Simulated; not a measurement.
# Si: varying the input, part 2 of 2

Aim: change settings of a sound input for Si at random, sound and unsound, see how each run ends, and step back from each failure until it runs.

DFT PBE, scalar-relativistic, plane waves, PAW for the reference; the trials change it, as their inputs show. The steps go on from the part before.

These settings were drawn at random to show what each does; none of the numbers is a converged property of the crystal.

The input of step 2, to which the differences refer:

```yaml
crystal:
  lattice:
    - [0.0, 2.7218511865, 2.7218511865]
    - [2.7218511865, 0.0, 2.7218511865]
    - [2.7218511865, 2.7218511865, 0.0]
  atoms:
    - { symbol: Si, position: [0.25, 0.25, 0.25] }
    - { symbol: Si, position: [0.0, 0.0, 0.0] }
basis:
  ecutwfc: 420
kpoints:
  mp_grid: { grid: [8, 8, 8] }
hamiltonian:
  xc: pbe
scf:
  occupations: { method: gaussian, width: 0.1 }
output:
  forces: true
  stress: true
  eigenvalues: true
```

## 12. Trial 7, with the Hubbard term set back

Input file input.yaml:

```yaml
crystal:
  lattice:
    - [0.0, 2.7218511865, 2.7218511865]
    - [2.7218511865, 0.0, 2.7218511865]
    - [2.7218511865, 2.7218511865, 0.0]
  atoms:
    - { symbol: Si, position: [0.25, 0.25, 0.25] }
    - { symbol: Si, position: [0.0, 0.0, 0.0] }
basis:
  ecutwfc: "34 Ry"
kpoints:
  mp_grid: { kspacing: 0.35 }
hamiltonian:
  xc: pbe
scf:
  occupations: { method: gaussian, width: 0.1 }
  mixing: { algorithm: anderson, beta: 0.11 }
  initial_density: { chi_scale: 0, normalization: atom }
  max_iter: 69
output:
  forces: true
  stress: true
  eigenvalues: true
```

On the command line:

```console
$ dft run input.yaml --threads 1 --pin off --max-ram 1331MiB --backend cpu --events-out ev --progress --plain --runs-dir out
```

Standard output, shortened:

```text
Warning: RAYON_NUM_THREADS=1 ignored (pool sized by the plan → 1); use --threads N
[...]
Pseudopotentials: kind: paw
Pseudopotential: Si, paw, valence charge 4, recommended cutoff 420 eV (normal), Si.paw
Functional definition: PBE
[...]
Crystal: 2 atoms, lattice volume = 40.330 Å³
Basis set: ecut = 462.593566181796 eV, 941 PW (Γ), exchange–correlation on 60×60×60 points (8 copies of the dense FFT grid, shifted against one another)
Bands: 8, of which v1, the nominal top of the filled ones, is band 4 counted from 1 (3 counted from 0)
Symmetry: 48 space group operations
Space group: Fd-3m (ITA 227), of the structure as read, at distance tolerance 3.4e-5 Å
k-points: 16 of 216
[...]
SCF iter   1: F=—  HF=-1271.767433 eV  |F-HF|=—  |Δ(HF+E_count)|=         —  Δρ=4.61e-2  dr2=7.83e-1  ethr=3.10e-3  ⟨swp⟩=5.8  Hψ=1100  notcnv=0
[...]
SCF iter  10: F=-1271.594366 eV  HF=-1271.594366 eV  |F-HF|=1.41e-8  |Δ(HF+E_count)|=   5.18e-8  Δρ=1.50e-5  dr2=7.84e-8  ethr=1.25e-9  ⟨swp⟩=3.0  Hψ=446  notcnv=0
[...]
SCF converged after 10 iterations
Stability not checked: this state was not tested for a lower state beside it, because the mixer in use, unlike msr1, does not test its closes by its own steps (another_mixer; see scf.mixing.algorithm and scf.lower_state_search)
Free energy (F): -1271.594366 eV
[...]
E sigma→0 (E₀):  -1271.594366 eV
Fermi energy:    6.515362 eV
[...]
--- Forces (eV/Å), atoms counted from 1 ---
  atom   1  Si     0.00000000    -0.00000000    -0.00000000
  atom   2  Si     0.00000000     0.00000000    -0.00000000
[...]
--- Stress (GPa, compression-positive) ---
        1.403732      -0.000000      -0.000000
       -0.000000       1.403732      -0.000000
        0.000000       0.000000       1.403732
  P = ⅓ Tr σ = 1.4037 GPa (14.037 kbar)
--- Band table (eV; the first three rows and the last of 16) ---
  k-point 0: bands = ["-5.7516", "6.1621", "6.1621", "6.1621", "8.7168", "8.7168", "8.7168", "9.4444"]
[...]
```

Run time: 1.2 s. Hardware: 1 thread of Arm Neoverse N1, shared host; peak memory 0.25 GiB.

The run converges in 10 SCF iterations on 16 irreducible k-points: energy 9.83 meV per atom above the reference, pressure 1.40 GPa, gap between the k-points 0.72 eV.

## 13. Trial 8

Input file input.yaml:

```yaml
crystal:
  lattice:
    - [0.0, 2.5993839242, 2.5993839242]
    - [2.5993839242, 0.0, 2.5993839242]
    - [2.5993839242, 2.5993839242, 0.0]
  atoms:
    - { symbol: Si, position: [0.25, 0.25, 0.25] }
    - { symbol: Si, position: [0.0, 0.0, 0.0] }
basis:
  ecutwfc: 420
kpoints:
  mp_grid: { grid: [4, 1, 6] }
hamiltonian:
  xc: pw92
scf:
  occupations: { method: gaussian, width: 0.1 }
  convergence: { dr2_threshold: "1e-5 eV" }
output:
  forces: true
  stress: true
  eigenvalues: true
```

On the command line:

```console
$ dft run input.yaml --threads 1 --pin off --max-ram 1331MiB --backend cpu --events-out ev --progress --plain --runs-dir out
```

Standard output, shortened:

```text
Warning: crystal.symmetry: narrowed to the stabiliser of the k-point mesh — unitary ops 48 → 4; excluded 44 operations that carry a point of the 4×1×6 mesh (shift [0, 0, 0]) off the mesh (the run samples exactly the mesh kpoints.mp_grid names, as under crystal.symmetry.detect: false, and [...]
Warning: scf.convergence.dr2_threshold = 1e-5 eV is looser than this run's default, which is 1e-7 eV or tighter. The error in the forces grows as the threshold's square root, so leave the key out unless less accurate forces are enough
Warning: output.stress: scf.convergence.dr2_threshold = 1e-5 eV is looser than the 2e-10 eV advised for a printed stress (1e-10 eV for each atom of the cell: 2). What an SCF threshold leaves in a stress goes as its square root, and in the free energy as the threshold itself, and one [...]
Warning: RAYON_NUM_THREADS=1 ignored (pool sized by the plan → 1); use --threads N
[...]
Pseudopotentials: kind: paw
Pseudopotential: Si, paw, valence charge 4, recommended cutoff 420 eV (normal), Si.paw
Functional definition: SPW92
[...]
Crystal: 2 atoms, lattice volume = 35.127 Å³
Basis set: ecut = 420 eV, 701 PW (Γ)
Bands: 8, of which v1, the nominal top of the filled ones, is band 4 counted from 1 (3 counted from 0)
Symmetry: 4 space group operations
k-points: 14 of 24
[...]
SCF iter   1: F=—  HF=-1213.977871 eV  |F-HF|=—  |Δ(HF+E_count)|=         —  Δρ=2.70e-2  dr2=2.24e-1  ethr=1.77e-3  ⟨swp⟩=5.5  Hψ=967  notcnv=0
[...]
SCF iter   6: F=-1213.910349 eV  HF=-1213.910349 eV  |F-HF|=6.06e-8  |Δ(HF+E_count)|=   5.96e-8  Δρ=1.82e-5  dr2=1.21e-7  ethr=8.41e-9  ⟨swp⟩=1.9  Hψ=397  notcnv=0
[...]
SCF converged after 6 iterations
Free energy (F): -1213.910349 eV
[...]
E sigma→0 (E₀):  -1213.907543 eV
Entropy (-TS):   -0.005611 eV (-2.806 meV/atom)
Fermi energy:    7.794561 eV
[...]
--- Forces (eV/Å), atoms counted from 1 ---
  atom   1  Si    -0.03035343    -0.32421843     0.03035343
  atom   2  Si     0.03035343     0.32421843    -0.03035343
[...]
--- Stress (GPa, compression-positive) ---
       25.308017      -0.089362      12.690996
       -0.089362      22.265615       0.089362
       12.690996       0.089362      25.308017
  P = ⅓ Tr σ = 24.2939 GPa (242.939 kbar)
--- Band table (eV; the first three rows and the last of 14) ---
  k-point 0: bands = ["-5.2699", "7.6780", "7.6892", "7.7406", "10.1585", "10.1806", "10.2058", "12.4233"]
[...]
```

Run time: 0.78 s. Hardware: 1 thread of Arm Neoverse N1, shared host; peak memory 0.25 GiB.

The run converges in 6 SCF iterations on 14 irreducible k-points: pressure 24.29 GPa, largest force 0.327 eV/Å, gap between the k-points 0.09 eV. It warns that the SCF threshold is loose for the forces; that the mesh lowers the symmetry; that the typed SCF threshold is loose for the stress.

## 14. Summary of the trials

What follows sums up all 2 parts.

```
trial                                                                                                                      keys drawn  first outcome                         set back  last run, energy against the reference (per atom)  its CPU time
    1                                                                                                                 the occupations      converged                             none                                           0.03 meV         1.3 s
    2                                                                                                                  the potentials      converged                             none                                                n/a         1.2 s
    3  the structure, the wavefunction cutoff, the k-points, the occupations, the search for lower states, the grid and accuracy keys      converged                             none                                            1.28 eV         0.8 s
    4                                   the dispersion correction, the wavefunction cutoff, the k-points, the mixing, the occupations        refused        the dispersion correction                                          -0.40 meV        0.67 s
    5                                                                                                     the structure, the k-points      converged                             none                                            1.45 eV        0.69 s
    6                             the band count, the charge, the SCF limits, the k-points, the occupations, the task, the functional      converged                             none                                                n/a        0.72 s
    7                                              the Hubbard term, the structure, the wavefunction cutoff, the k-points, the mixing        refused  the structure, the Hubbard term                                           9.83 meV         1.2 s
    8                                                                     the structure, the SCF limits, the k-points, the functional      converged                             none                                                n/a        0.74 s
```

Of the 8 drawn inputs in this table 6 converged at once. Energies (at zero smearing) are compared only where functional, U, dispersion, potentials, charge, fields and number of atoms are the reference's. Settings here are deliberately varied, not converged.
